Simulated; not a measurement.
# NaHF2: a line through an energy map

How does the energy of NaHF2 (R-3m, No. 166; 4 atoms in the cell) vary with normal strain along z, at engineering shear strain xy = −4.7 %?

Method: DFT PBE+D3(BJ), scalar-relativistic, plane waves, PAW.

### 1 The structure to begin with

The structure is trigonal, space group R-3m (No. 166). Conventional cell: a = 3.477 Å, b = 3.477 Å, c = 13.816 Å, α = 90.00°, β = 90.00°, γ = 120.00°. Na (site symmetry -3m) has 6 F at 2.32 Å as nearest neighbours. Around H (site symmetry -3m) lie 2 F at 1.14 Å. Around F (site symmetry 3m) lie 1 H at 1.14 Å.

Coordinates:

```xyz
4
Lattice="1.7387 1.0038 4.6053 -1.7387 1.0038 4.6053 0.0000 -2.0076 4.6053" Properties=species:S:1:pos:R:3 pbc="T T T"
Na    0.0000    0.0000    0.0000
H     0.0000    0.0000    6.9079
F     0.0000    0.0000    5.7646
F     0.0000    0.0000    8.0512
```

This cell was relaxed beforehand with the same method: volume 12.06 Å³/atom, gap on the mesh 6.94 eV.

### 2 What is varied

The energy is mapped over two homogeneous strains (x along [1 0 0], y along [1 2 0], z along [0 0 1] of the conventional cell).

First coordinate, engineering shear strain xy: 7 values from −14.0 %. Second coordinate, normal strain along z: 7 values from −11.0 %.

Nothing else is relaxed (fractional coordinates fixed). Energies count from the relaxed crystal. Points are written as (first, second).

### 3 Point (−4.7 %, −11.0 %)

Contents of input.yaml:

```yaml
crystal:
  lattice:
    - [1.7152262598, 0.9632211176, 4.0986883973]
    - [-1.762104605, 1.0444167933, 4.0986883973]
    - [0.0468783452, -2.0076379108, 4.0986883973]
  atoms:
    - { symbol: Na, position: [0.0, 0.0, 0.0] }
    - { symbol: H, position: [0.5, 0.5, 0.5] }
    - { symbol: F, position: [0.4172472278, 0.4172472278, 0.4172472278] }
    - { symbol: F, position: [0.5827527722, 0.5827527722, 0.5827527722] }
basis:
  ecutwfc: 520.0
kpoints:
  mp_grid: { grid: [9, 9, 9] }
hamiltonian:
  xc: pbe
  dispersion: d3bj
scf:
  occupations: { method: gaussian, width: 0.05 }
output:
  forces: true
  stress: true
  eigenvalues: true
```

On the command line:

```bash
dft run input.yaml --threads 1 --pin off --max-ram 2048MiB --backend cpu --events-out ev --progress --plain --runs-dir out
```

The program printed (excerpt; [...] marks lines left out):

```text
Warning: RAYON_NUM_THREADS=1 ignored (pool sized by the plan → 1); use --threads N
[...]
Pseudopotentials: kind: paw
Pseudopotential: Na, paw, valence charge 9, recommended cutoff 420 eV (normal), Na.paw
Pseudopotential: H, paw, valence charge 1, recommended cutoff 420 eV (normal), H.paw
Pseudopotential: F, paw, valence charge 7, recommended cutoff 420 eV (normal), F.paw
Functional definition: PBE
[...]
Crystal: 4 atoms, lattice volume = 42.897 Å³
Basis set: ecut = 520 eV, 1177 PW (Γ), exchange–correlation on 72×72×72 points (8 copies of the dense FFT grid, shifted against one another)
Bands: 16, of which v1, the nominal top of the filled ones, is band 12 counted from 1 (11 counted from 0)
Symmetry: 2 space group operations
Space group: P-1 (ITA 2), of the structure as read, at distance tolerance 3.5e-5 Å
k-points: 365 of 729
[...]
SCF iter   1: F=—  HF=-3122.149961 eV  |F-HF|=—  |Δ(HF+E_count)|=         —  Δρ=3.39e-3  dr2=2.02e-3  ethr=1.77e-3  ⟨swp⟩=6.0  Hψ=31564  notcnv=0
[...]
SCF iter   6: F=-3122.154309 eV  HF=-3122.154309 eV  |F-HF|=1.03e-10  |Δ(HF+E_count)|=   2.09e-7  Δρ=3.96e-6  dr2=2.87e-9  ethr=3.04e-10  ⟨swp⟩=3.2  Hψ=25546  notcnv=0
[...]
SCF converged after 6 iterations
Free energy (F): -3122.154309 eV
[...]
E sigma→0 (E₀):  -3122.154309 eV
Fermi energy:    2.873564 eV
[...]
--- Forces (eV/Å), atoms counted from 1 ---
  atom   1  Na     0.00000000     0.00000000     0.00000000
  atom   2  H      0.00000000     0.00000000     0.00000000
  atom   3  F     -0.06385246    -0.00598927    -4.98701861
  atom   4  F      0.06385246     0.00598927     4.98701861
[...]
--- Stress (GPa, compression-positive) ---
        2.446036       1.044390      -0.587085
        1.044390       2.397543      -0.047568
       -0.587085      -0.047568      45.272158
  P = ⅓ Tr σ = 16.7052 GPa (167.052 kbar)
--- Band table (eV; the first three rows and the last of 365) ---
  k-point 0: bands = ["-47.2799", "-22.4869", "-20.2986", "-19.1699", "-19.1663", "-18.9676", "-6.7312", "-1.7909", "-1.7282", "-1.2441", "-1.1988", "-0.6196", "6.3658", "13.5699", "15.2133", "17.6172"]
[...]
```

Run time: 48 s. Hardware: 1 thread of Intel Xeon at 2.50GHz (Skylake/Cascade Lake), shared host; peak memory 0.57 GiB.

That is 164 meV/atom from the zero.

### 4 Grid point (−4.7 %, −7.3 %)

input.yaml: that of step 3 with these lines changed.

```diff
@@ -2,5 +2,5 @@
   lattice:
-    - [1.7152262598, 0.9632211176, 4.0986883973]
-    - [-1.762104605, 1.0444167933, 4.0986883973]
-    - [0.0468783452, -2.0076379108, 4.0986883973]
+    - [1.7152262598, 0.9632211176, 4.2677017278]
+    - [-1.762104605, 1.0444167933, 4.2677017278]
+    - [0.0468783452, -2.0076379108, 4.2677017278]
   atoms:
```

On the command line:

```bash
dft run input.yaml --threads 1 --pin off --max-ram 2048MiB --backend cpu --events-out ev --progress --plain --runs-dir out
```

The program printed (excerpt; [...] marks lines left out):

```text
Warning: RAYON_NUM_THREADS=1 ignored (pool sized by the plan → 1); use --threads N
[...]
[... 5 set-up lines as earlier in the session ...]
[...]
Crystal: 4 atoms, lattice volume = 44.666 Å³
Basis set: ecut = 520 eV, 1209 PW (Γ), exchange–correlation on 72×72×72 points (8 copies of the dense FFT grid, shifted against one another)
Bands: 16, of which v1, the nominal top of the filled ones, is band 12 counted from 1 (11 counted from 0)
[... 2 set-up lines as earlier in the session ...]
k-points: 365 of 729
[...]
SCF iter   6: F=-3122.543571 eV  HF=-3122.543571 eV  |F-HF|=1.63e-9  |Δ(HF+E_count)|=   4.66e-8  Δρ=1.79e-6  dr2=3.52e-10  ethr=1.40e-10  ⟨swp⟩=3.2  Hψ=25295  notcnv=0
[...]
SCF converged after 6 iterations
Free energy (F): -3122.543571 eV
[...]
E sigma→0 (E₀):  -3122.543571 eV
Fermi energy:    2.432258 eV
[...]
--- Forces (eV/Å), atoms counted from 1 ---
  atom   1  Na     0.00000000     0.00000000     0.00000000
  atom   2  H      0.00000000     0.00000000     0.00000000
  atom   3  F     -0.05681293    -0.00538201    -2.80587971
  atom   4  F      0.05681293     0.00538201     2.80587971
[...]
--- Stress (GPa, compression-positive) ---
        1.453419       0.935121      -0.512622
        0.935121       1.423224      -0.042922
       -0.512621      -0.042922      26.078385
  P = ⅓ Tr σ = 9.6517 GPa (96.517 kbar)
--- Band table (eV; the first three rows and the last of 365) ---
  k-point 0: bands = ["-47.6405", "-22.3541", "-20.6339", "-19.5318", "-19.5288", "-19.3293", "-6.7213", "-1.9649", "-1.9037", "-1.5319", "-1.4854", "-1.1137", "5.9675", "12.7918", "14.2916", "17.3787"]
[...]
```

Wall time 36 s (1 thread of Intel Xeon at 2.50GHz (Skylake/Cascade Lake), shared host); peak memory 0.58 GiB.

That is 67 meV/atom from the zero.

### 5 Grid point (−4.7 %, −3.7 %)

input.yaml: that of step 4 with these lines changed.

```diff
@@ -2,5 +2,5 @@
   lattice:
-    - [1.7152262598, 0.9632211176, 4.2677017278]
-    - [-1.762104605, 1.0444167933, 4.2677017278]
-    - [0.0468783452, -2.0076379108, 4.2677017278]
+    - [1.7152262598, 0.9632211176, 4.4362545316]
+    - [-1.762104605, 1.0444167933, 4.4362545316]
+    - [0.0468783452, -2.0076379108, 4.4362545316]
   atoms:
```

On the command line:

```bash
dft run input.yaml --threads 1 --pin off --max-ram 2048MiB --backend cpu --events-out ev --progress --plain --runs-dir out
```

The program printed (excerpt; [...] marks lines left out):

```text
[...]
SCF converged after 6 iterations
Free energy (F): -3122.746158 eV
[...]
E sigma→0 (E₀):  -3122.746158 eV
Fermi energy:    2.047502 eV
[...]
--- Forces (eV/Å), atoms counted from 1 ---
  atom   1  Na     0.00000000     0.00000000     0.00000000
  atom   2  H      0.00000000     0.00000000     0.00000000
  atom   3  F     -0.04961571    -0.00482508    -1.18879300
  atom   4  F      0.04961571     0.00482508     1.18879300
[...]
--- Stress (GPa, compression-positive) ---
        0.665357       0.841203      -0.439481
        0.841203       0.650343      -0.038576
       -0.439481      -0.038576      11.367931
  P = ⅓ Tr σ = 4.2279 GPa (42.279 kbar)
--- Band table (eV; the first three rows and the last of 365) ---
  k-point 0: bands = ["-47.9863", "-22.2640", "-20.9232", "-19.8791", "-19.8766", "-19.6703", "-6.6962", "-2.1256", "-2.0657", "-1.7826", "-1.7350", "-1.5429", "5.5735", "12.0928", "13.4544", "17.1097"]
[...]
```

Run time: 41 s. Hardware: 1 thread of Intel Xeon at 2.50GHz (Skylake/Cascade Lake), shared host; peak memory 0.57 GiB.

On the map this point reads 16 meV/atom.

### 6 Grid point (−4.7 %, 0.0 %)

input.yaml: that of step 5 with these lines changed.

```diff
@@ -2,5 +2,5 @@
   lattice:
-    - [1.7152262598, 0.9632211176, 4.4362545316]
-    - [-1.762104605, 1.0444167933, 4.4362545316]
-    - [0.0468783452, -2.0076379108, 4.4362545316]
+    - [1.7152262598, 0.9632211176, 4.6052678621]
+    - [-1.762104605, 1.0444167933, 4.6052678621]
+    - [0.0468783452, -2.0076379108, 4.6052678621]
   atoms:
```

On the command line:

```bash
dft run input.yaml --threads 1 --pin off --max-ram 2048MiB --backend cpu --events-out ev --progress --plain --runs-dir out
```

The program printed (excerpt; [...] marks lines left out):

```text
[...]
SCF converged after 6 iterations
Free energy (F): -3122.806542 eV
[...]
E sigma→0 (E₀):  -3122.806542 eV
Fermi energy:    1.720775 eV
[...]
--- Forces (eV/Å), atoms counted from 1 ---
  atom   1  Na     0.00000000     0.00000000     0.00000000
  atom   2  H      0.00000000     0.00000000     0.00000000
  atom   3  F     -0.04249170    -0.00431595     0.00071904
  atom   4  F      0.04249170     0.00431595    -0.00071904
[...]
--- Stress (GPa, compression-positive) ---
        0.042870       0.759917      -0.368991
        0.759917       0.040411      -0.034630
       -0.368990      -0.034630       0.077601
  P = ⅓ Tr σ = 0.0536 GPa (0.536 kbar)
--- Band table (eV; the first three rows and the last of 365) ---
  k-point 0: bands = ["-48.3204", "-22.2065", "-21.1759", "-20.2149", "-20.2128", "-19.9944", "-6.6597", "-2.2737", "-2.2150", "-2.0021", "-1.9537", "-1.9185", "5.1769", "11.4585", "12.6739", "15.5944"]
[...]
```

Wall time 40 s (1 thread of Intel Xeon at 2.50GHz (Skylake/Cascade Lake), shared host); peak memory 0.57 GiB.

On the map this point reads 1.3 meV/atom.

### 7 Point (−4.7 %, 3.7 %)

input.yaml: that of step 6 with these lines changed.

```diff
@@ -2,5 +2,5 @@
   lattice:
-    - [1.7152262598, 0.9632211176, 4.6052678621]
-    - [-1.762104605, 1.0444167933, 4.6052678621]
-    - [0.0468783452, -2.0076379108, 4.6052678621]
+    - [1.7152262598, 0.9632211176, 4.7742811926]
+    - [-1.762104605, 1.0444167933, 4.7742811926]
+    - [0.0468783452, -2.0076379108, 4.7742811926]
   atoms:
```

On the command line:

```bash
dft run input.yaml --threads 1 --pin off --max-ram 2048MiB --backend cpu --events-out ev --progress --plain --runs-dir out
```

The program printed (excerpt; [...] marks lines left out):

```text
[...]
SCF converged after 6 iterations
Free energy (F): -3122.757749 eV
[...]
E sigma→0 (E₀):  -3122.757749 eV
Fermi energy:    1.408621 eV
[...]
--- Forces (eV/Å), atoms counted from 1 ---
  atom   1  Na     0.00000000     0.00000000     0.00000000
  atom   2  H      0.00000000     0.00000000     0.00000000
  atom   3  F     -0.03563768    -0.00385426     0.85834745
  atom   4  F      0.03563768     0.00385426    -0.85834745
[...]
--- Stress (GPa, compression-positive) ---
       -0.439384       0.689673      -0.302704
        0.689673      -0.431488      -0.031003
       -0.302704      -0.031003      -8.525636
  P = ⅓ Tr σ = -3.1322 GPa (-31.322 kbar)
--- Band table (eV; the first three rows and the last of 365) ---
  k-point 0: bands = ["-48.6433", "-22.1736", "-21.3980", "-20.5395", "-20.5378", "-20.3018", "-6.6148", "-2.4093", "-2.3518", "-2.2452", "-2.1938", "-2.1446", "4.7759", "10.8818", "11.9182", "14.1359"]
[...]
```

It took 49 s on 1 thread of Intel Xeon at 2.50GHz (Skylake/Cascade Lake), shared host; peak memory 0.58 GiB.

That is 14 meV/atom from the zero.

### 8 Grid point (−4.7 %, 7.3 %)

input.yaml: that of step 7 with these lines changed.

```diff
@@ -2,5 +2,5 @@
   lattice:
-    - [1.7152262598, 0.9632211176, 4.7742811926]
-    - [-1.762104605, 1.0444167933, 4.7742811926]
-    - [0.0468783452, -2.0076379108, 4.7742811926]
+    - [1.7152262598, 0.9632211176, 4.9428339964]
+    - [-1.762104605, 1.0444167933, 4.9428339964]
+    - [0.0468783452, -2.0076379108, 4.9428339964]
   atoms:
```

On the command line:

```bash
dft run input.yaml --threads 1 --pin off --max-ram 2048MiB --backend cpu --events-out ev --progress --plain --runs-dir out
```

The program printed (excerpt; [...] marks lines left out):

```text
[...]
SCF converged after 6 iterations
Free energy (F): -3122.626333 eV
[...]
E sigma→0 (E₀):  -3122.626333 eV
Fermi energy:    1.108989 eV
[...]
--- Forces (eV/Å), atoms counted from 1 ---
  atom   1  Na     0.00000000     0.00000000     0.00000000
  atom   2  H      0.00000000     0.00000000     0.00000000
  atom   3  F     -0.02921103    -0.00344041     1.46227925
  atom   4  F      0.02921103     0.00344041    -1.46227925
[...]
--- Stress (GPa, compression-positive) ---
       -0.803596       0.629112      -0.241426
        0.629112      -0.787219      -0.027772
       -0.241426      -0.027772     -15.046153
  P = ⅓ Tr σ = -5.5457 GPa (-55.457 kbar)
--- Band table (eV; the first three rows and the last of 365) ---
  k-point 0: bands = ["-48.9550", "-22.1589", "-21.5957", "-20.8531", "-20.8516", "-20.5916", "-6.5643", "-2.5491", "-2.5187", "-2.4696", "-2.3605", "-2.3106", "4.3702", "10.3566", "11.1394", "12.9569"]
[...]
```

It took 42 s on 1 thread of Intel Xeon at 2.50GHz (Skylake/Cascade Lake), shared host; peak memory 0.59 GiB.

Energy on the map's scale: 46 meV/atom.

### 9 The run at (−4.7 %, 11.0 %)

input.yaml: that of step 8 with these lines changed.

```diff
@@ -2,5 +2,5 @@
   lattice:
-    - [1.7152262598, 0.9632211176, 4.9428339964]
-    - [-1.762104605, 1.0444167933, 4.9428339964]
-    - [0.0468783452, -2.0076379108, 4.9428339964]
+    - [1.7152262598, 0.9632211176, 5.1118473269]
+    - [-1.762104605, 1.0444167933, 5.1118473269]
+    - [0.0468783452, -2.0076379108, 5.1118473269]
   atoms:
```

On the command line:

```bash
dft run input.yaml --threads 1 --pin off --max-ram 2048MiB --backend cpu --events-out ev --progress --plain --runs-dir out
```

The program printed (excerpt; [...] marks lines left out):

```text
Warning: RAYON_NUM_THREADS=1 ignored (pool sized by the plan → 1); use --threads N
[...]
[... 5 set-up lines as earlier in the session ...]
[...]
Crystal: 4 atoms, lattice volume = 53.501 Å³
Basis set: ecut = 520 eV, 1459 PW (Γ), FFT grids on a1−a3, −a1+a2, a1, exchange–correlation on 54×54×90 points (8 copies of the dense FFT grid, shifted against one another)
Bands: 16, of which v1, the nominal top of the filled ones, is band 12 counted from 1 (11 counted from 0)
[... 1 set-up line as earlier in the session ...]
Space group: P-1 (ITA 2), of the structure as read, at distance tolerance 3.8e-5 Å
k-points: 365 of 729
[...]
SCF iter   6: F=-3122.431683 eV  HF=-3122.431683 eV  |F-HF|=4.13e-9  |Δ(HF+E_count)|=   5.21e-8  Δρ=2.46e-6  dr2=9.96e-10  ethr=6.47e-11  ⟨swp⟩=2.0  Hψ=18398  notcnv=0
[...]
SCF converged after 6 iterations
Free energy (F): -3122.431683 eV
[...]
E sigma→0 (E₀):  -3122.431683 eV
Fermi energy:    0.818334 eV
[...]
--- Forces (eV/Å), atoms counted from 1 ---
  atom   1  Na     0.00000000     0.00000000     0.00000000
  atom   2  H      0.00000000     0.00000000     0.00000000
  atom   3  F     -0.02324958    -0.00306642     1.87351663
  atom   4  F      0.02324958     0.00306642    -1.87351663
[...]
--- Stress (GPa, compression-positive) ---
       -1.070639       0.576544      -0.185502
        0.576544      -1.047313      -0.024872
       -0.185502      -0.024872     -19.971589
  P = ⅓ Tr σ = -7.3632 GPa (-73.632 kbar)
--- Band table (eV; the first three rows and the last of 365) ---
  k-point 0: bands = ["-49.2582", "-22.1571", "-21.7767", "-21.1583", "-21.1570", "-20.8642", "-6.5098", "-2.7893", "-2.6380", "-2.5822", "-2.5060", "-2.4556", "3.9573", "9.8737", "10.2961", "12.0608"]
[...]
```

Run time: 44 s. Hardware: 1 thread of Intel Xeon at 2.50GHz (Skylake/Cascade Lake), shared host; peak memory 0.6 GiB.

On the map this point reads 95 meV/atom.

### 10 What came out

| normal strain along z (%) | step | energy (meV/atom) | slope (meV/atom per %) | pressure (GPa) | band gap on the k-mesh (eV) | largest force on an atom (eV/Å) |
| --- | --- | --- | --- | --- | --- | --- |
| −11.0 | 3 | 164 | −34.0 | 16.7 | 6.99 | 4.99 |
| −7.3 | 4 | 67 | −19.6 | 9.7 | 7.07 | 2.81 |
| −3.7 | 5 | 16 | −8.5 | 4.2 | 7.05 | 1.19 |
| 0.0 | 6 | 1.3 | −0.1 | 0.1 | 6.91 | 0.04 |
| 3.7 | 7 | 14 | 6.4 | −3.1 | 6.74 | 0.86 |
| 7.3 | 8 | 46 | 11.3 | −5.5 | 6.52 | 1.46 |
| 11.0 | 9 | 95 | 15.0 | −7.4 | 6.28 | 1.87 |

Energies count from the relaxed crystal. Slopes come from the forces and the stress, not from differences of energies.

In words: The lowest point of the line is at 0.0 %, 1.3 meV/atom from the zero. A fit to energies and slopes at the lowest point and its two neighbours puts the minimum at 0.04 %, with a curvature of about 2 meV/atom per %². Divided by the reference volume, that is a stiffness of about 270 GPa for this pattern of strain, with the ions clamped. The well is lopsided: two grid steps out, the energy rises by 66 meV/atom towards smaller values and 45 meV/atom towards larger ones. The highest point, at −11.0 %, lies 163 meV/atom above the lowest. This is one cut through a surface in two coordinates; the map's lowest point lies off it.
